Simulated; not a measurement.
# C₆H₃FSi: one molecule under many settings, part 2 of 2

Gaussian basis; the settings change from run to run. The steps go on from the part before.

### Step 8. B2GP-PLYP/def2-TZVP

This run has charge +1, multiplicity 2.

File in.yaml:

```yaml
crystal:
  periodic: [false, false, false]
  atoms:
    - {symbol: C, position_ang: [-0.712254, -0.012278, 2.781165]}
    - {symbol: C, position_ang: [-0.670389, 0.038655, 1.577898]}
    - {symbol: Si, position_ang: [-0.583785, 0.110683, -0.228270]}
    - {symbol: F, position_ang: [-2.038247, 0.396273, -0.795155]}
    - {symbol: C, position_ang: [0.514273, 1.450987, -0.750575]}
    - {symbol: C, position_ang: [1.257390, 2.336629, -1.090598]}
    - {symbol: C, position_ang: [-0.004212, -1.470073, -0.891782]}
    - {symbol: C, position_ang: [0.395161, -2.521145, -1.325312]}
    - {symbol: H, position_ang: [-0.751845, -0.056900, 3.845792]}
    - {symbol: H, position_ang: [1.912977, 3.121454, -1.392668]}
    - {symbol: H, position_ang: [0.746329, -3.451487, -1.710197]}
basis:
  gaussian: {orbitals: def2-TZVP}
total_charge: 1
magnetization: {spin_polarized: true, initial_magnetization: 1}
hamiltonian: {xc: {name: B2GP-PLYP}}
output: {forces: true}
```

The run is started by

```
$ dft run in.yaml --threads 4 --pin off --events-out ev --progress --plain --max-ram 11315MiB
```

Log:

```text
Functional definition: B2GP-PLYP
  name "B2GP-PLYP"
  cite "Karton, Tarnopolsky, Lamère, Schatz & Martin, J. Phys. Chem. A 112, 12868 (2008) doi:10.1021/jp801805p"
  cite "Becke, Phys. Rev. A 38, 3098 (1988) doi:10.1103/PhysRevA.38.3098"
  cite "Lee, Yang & Parr, Phys. Rev. B 37, 785 (1988) doi:10.1103/PhysRevB.37.785"
  parameter a = 0.65
  parameter c = 0.36
  exchange = (1 - a)*b88_x + a*exact_x
  correlation = (1 - c)*lyp_c + c*(mp2_os + mp2_ss)
1762 factors; integrals over basis functions are off by at most 9.3e-4 eV
mean field evaluation 1: about -16820.7153 eV, gradient 4.6e1 eV
mean field evaluation 2: about -16820.7316 eV, gradient 4.6e1 eV
mean field evaluation 4: about -16828.7385 eV, gradient 6.9e0 eV
mean field evaluation 8: about -16828.9493 eV, gradient 3.0e-1 eV
mean field evaluation 16: about -16828.9551 eV, gradient 1.4e-2 eV
mean field evaluation 32: about -16828.9728 eV, gradient 2.8e-2 eV
mean field evaluation 64: about -16828.8341 eV, gradient 2.6e0 eV
mean field evaluation 96: about -16828.4178 eV, gradient 5.3e0 eV
mean field -16828.97286190 eV, -618.4533455875 hartree, gradient 2.3e-6 eV, S^2 0.770255; 6 other end points of the search recorded, 0 dependent functions left out
12 core orbitals not correlated: weight in the atoms' cores, before any rotation towards them, 1.000 or more for the frozen orbitals, at most 0.000 for the correlated occupied ones
reference -16828.97300710 eV, -618.4533509234 hartree; 19, 18 occupied and 241, 242 virtual orbitals, 1762 factors
second order -37.73385126 eV of doubles, -0.00000000 eV of singles
the calculation of the forces begins
Total energy: -16842.55719356 eV, -618.9525605679 hartree
Atom 0 at    -0.712254    -0.012278     2.781165 Å, force     0.048267    -0.007365    -0.093970 eV/Å
Atom 1 at    -0.670389     0.038655     1.577898 Å, force     0.485802    -0.008774    -1.787885 eV/Å
Atom 2 at    -0.583785     0.110683    -0.228270 Å, force    -2.084758     0.262329     2.940500 eV/Å
Atom 3 at    -2.038247     0.396273    -0.795155 Å, force     0.898037    -0.154046    -0.221343 eV/Å
Atom 4 at     0.514273     1.450987    -0.750575 Å, force    -1.917258    -2.726635     0.646650 eV/Å
Atom 5 at     1.257390     2.336629    -1.090598 Å, force     2.178591     2.597479    -0.949157 eV/Å
Atom 6 at    -0.004212    -1.470073    -0.891782 Å, force    -0.888299     3.165206     0.946463 eV/Å
Atom 7 at     0.395161    -2.521145    -1.325312 Å, force     1.182695    -3.122913    -1.234952 eV/Å
Atom 8 at    -0.751845    -0.056900     3.845792 Å, force    -0.023033     0.013751    -0.170442 eV/Å
Atom 9 at     1.912977     3.121454    -1.392668 Å, force     0.081165     0.114001    -0.031052 eV/Å
Atom 10 at     0.746329    -3.451487    -1.710197 Å, force     0.038790    -0.133032    -0.044811 eV/Å
Dipole moment:     1.280293    -0.201311    -0.772841 e Å
```

It took 63 s on 4 threads of AMD EPYC 9R45, shared host; peak memory 1.5 GiB.

Largest force 3.614 eV/Å, ⟨S²⟩ 0.770.

### Step 9. PBE/6-31++G**

Options: atoms shaken by 0.03 Å, a grid of angular degree 23, finite nuclei, a point charge of -1.00 e beside it, D4 dispersion.

File in.yaml:

```yaml
crystal:
  periodic: [false, false, false]
  atoms:
    - {symbol: C, position_ang: [-0.681239, 0.023781, 2.809192]}
    - {symbol: C, position_ang: [-0.711789, 0.058465, 1.572027]}
    - {symbol: Si, position_ang: [-0.608846, 0.117147, -0.259726]}
    - {symbol: F, position_ang: [-1.998015, 0.396028, -0.814621]}
    - {symbol: C, position_ang: [0.510739, 1.466232, -0.781876]}
    - {symbol: C, position_ang: [1.238464, 2.274710, -1.085560]}
    - {symbol: C, position_ang: [-0.018675, -1.467915, -0.943053]}
    - {symbol: C, position_ang: [0.418915, -2.525778, -1.305079]}
    - {symbol: H, position_ang: [-0.787527, -0.037420, 3.908257]}
    - {symbol: H, position_ang: [1.869974, 3.091370, -1.376083]}
    - {symbol: H, position_ang: [0.696335, -3.463475, -1.763270]}
basis:
  gaussian: {orbitals: "6-31++G**", final_grid: {core_spheres: 8, valence_spheres: 7, degree: 23}, nuclear_model: gaussian, point_charges: [{charge: -1.00, position_ang: [4.779, 0.255, -0.847]}]}
hamiltonian: {xc: {name: PBE}, dispersion: d4}
output: {forces: true}
```

Same command.

Log:

```text
Functional definition: PBE
  name "PBE"
  cite "Perdew, Burke & Ernzerhof, Phys. Rev. Lett. 77, 3865 (1996) doi:10.1103/PhysRevLett.77.3865"
  parent pbe
  parameter kappa = 0.804
  parameter beta = 0.06672455060314922
  exchange = pbe_x(kappa = kappa, mu = beta*pi^2/3)
  correlation = pbe_c(beta = beta)
1693 factors; their error is unknown
mean field evaluation 1: about -16826.2375 eV, gradient 8.8e1 eV
mean field evaluation 2: about -16801.8548 eV, gradient 1.3e2 eV
mean field evaluation 4: about -16843.9660 eV, gradient 3.1e1 eV
mean field evaluation 8: about -16846.3417 eV, gradient 1.7e-1 eV
mean field evaluation 16: about -16846.2550 eV, gradient 2.6e-3 eV
mean field -16846.25497432 eV, -619.0884515044 hartree, gradient 3.6e-5 eV, S^2 0.000000; 0 other end points of the search recorded, 0 dependent functions left out
the calculation of the forces begins
reference -16846.25507345 eV, -619.0884551476 hartree; 31, 31 occupied and 143, 143 virtual orbitals, 1693 factors
Total energy: -16846.55469465 eV, -619.0994660235 hartree
Atom 0 at    -0.681239     0.023781     2.809192 Å, force    -0.415024    -0.089102     0.066087 eV/Å
Atom 1 at    -0.711789     0.058465     1.572027 Å, force     0.101561    -0.092683     0.930382 eV/Å
Atom 2 at    -0.608846     0.117147    -0.259726 Å, force     4.891713    -0.429765     1.400692 eV/Å
Atom 3 at    -1.998015     0.396028    -0.814621 Å, force    -4.487521     0.810956    -1.655594 eV/Å
Atom 4 at     0.510739     1.466232    -0.781876 Å, force    -8.295440    -9.225902     3.560757 eV/Å
Atom 5 at     1.238464     2.274710    -1.085560 Å, force     7.825260     9.116854    -3.373911 eV/Å
Atom 6 at    -0.018675    -1.467915    -0.943053 Å, force    -1.020243     2.305875     1.150463 eV/Å
Atom 7 at     0.418915    -2.525778    -1.305079 Å, force     0.715844    -2.574995    -1.219178 eV/Å
Atom 8 at    -0.787527    -0.037420     3.908257 Å, force     0.256786     0.095027    -1.057816 eV/Å
Atom 9 at     1.869974     3.091370    -1.376083 Å, force     0.252244    -0.148560    -0.000276 eV/Å
Atom 10 at     0.696335    -3.463475    -1.763270 Å, force     0.178837     0.174941     0.218943 eV/Å
Dipole moment:     0.592390    -0.014513     0.020858 e Å
```

Wall time 0.8 s (4 threads of AMD EPYC 9R45, shared host).

Largest force 12.908 eV/Å, dipole 2.85 D.

### Step 10. PBE0-DH/6-31++G**

Set apart from the defaults: atoms shaken by 0.08 Å, a point charge of 1.00 e beside it.

File in.yaml:

```yaml
crystal:
  periodic: [false, false, false]
  atoms:
    - {symbol: C, position_ang: [-0.711546, -0.093837, 2.852521]}
    - {symbol: C, position_ang: [-0.639797, 0.180807, 1.580329]}
    - {symbol: Si, position_ang: [-0.608397, 0.112137, -0.146521]}
    - {symbol: F, position_ang: [-1.991035, 0.394600, -0.851177]}
    - {symbol: C, position_ang: [0.439990, 1.491289, -0.642646]}
    - {symbol: C, position_ang: [1.123902, 2.478113, -1.039444]}
    - {symbol: C, position_ang: [0.044261, -1.456251, -0.938042]}
    - {symbol: C, position_ang: [0.331791, -2.470737, -1.242513]}
    - {symbol: H, position_ang: [-0.674135, -0.047472, 3.860640]}
    - {symbol: H, position_ang: [1.925927, 3.109112, -1.381515]}
    - {symbol: H, position_ang: [0.571589, -3.350628, -1.679623]}
basis:
  gaussian: {orbitals: "6-31++G**", point_charges: [{charge: 1.00, position_ang: [6.101, -0.986, -0.596]}]}
hamiltonian: {xc: {name: PBE0-DH}}
```

Launched as before.

Log:

```text
Functional definition: PBE0-DH
  name "PBE0-DH"
  cite "Brémond & Adamo, J. Chem. Phys. 135, 024106 (2011) doi:10.1063/1.3604569"
  cite "Perdew, Burke & Ernzerhof, Phys. Rev. Lett. 77, 3865 (1996) doi:10.1103/PhysRevLett.77.3865"
  parameter a = 1/2
  parameter c = 1/8
  exchange = (1 - a)*pbe_x + a*exact_x
  correlation = (1 - c)*pbe_c + c*(mp2_os + mp2_ss)
1513 factors; integrals over basis functions are off by at most 1.4e-3 eV
mean field evaluation 1: about -16831.4393 eV, gradient 6.0e1 eV
mean field evaluation 2: about -16832.4090 eV, gradient 5.9e1 eV
mean field evaluation 4: about -16839.9744 eV, gradient 1.4e1 eV
mean field evaluation 8: about -16840.4514 eV, gradient 1.6e0 eV
mean field evaluation 16: about -16840.4564 eV, gradient 8.4e-4 eV
mean field -16840.45636689 eV, -618.8753566118 hartree, gradient 3.8e-6 eV, S^2 0.000000; 0 other end points of the search recorded, 0 dependent functions left out
12 core orbitals not correlated: weight in the atoms' cores, before any rotation towards them, 1.000 or more for the frozen orbitals, at most 0.000 for the correlated occupied ones
reference -16840.45642066 eV, -618.8753585878 hartree; 19, 19 occupied and 143, 143 virtual orbitals, 1513 factors
second order -35.56111940 eV of doubles, -0.00000000 eV of singles
Total energy: -16844.90156058 eV, -619.0387144669 hartree
```

Wall time 2.5 s (4 threads of AMD EPYC 9R45, shared host).

### Step 11. All runs side by side

```
              level  charge  multiplicity               geometry  functions  energy (eV)    time
  PBE0-DH/def2-TZVP       0             1                 shaken        272   -16850.758   2.1 s
      wB97X/cc-pVDZ       0             1                relaxed        131   -16859.275  0.75 s
    wB97/def2-mTZVP       1             2  relaxed, point charge        164   -16850.038    19 s
    RPBE/cc-pVTZ-DK       0             3                relaxed        286   -16882.549    50 s
  wB97X-V/def2-TZVP       1             2                 shaken        272   -16848.955    30 s
B3LYP5/x2c-TZVPPall       0             3                 shaken        301   -16875.595    26 s
B2GP-PLYP/def2-TZVP       1             2                relaxed        272   -16842.557    63 s
      PBE/6-31++G**       0             1   shaken, point charge        174   -16846.555   0.8 s
  PBE0-DH/6-31++G**       0             1   shaken, point charge        174   -16844.902   2.5 s
```

### Step 12. Summary of results

This closing draws on all 2 parts.

| quantity | value |
| --- | --- |
| runs | 9 |
| quickest | wB97X/cc-pVDZ, 0.75 s |
| slowest | B2GP-PLYP/def2-TZVP, 63 s |

In words: The runs differ in state or geometry as well as level, so their energies can't be set against each other. B2GP-PLYP/def2-TZVP took 83 times as long as wB97X/cc-pVDZ. The jobs differ in tasks and options as well as level.
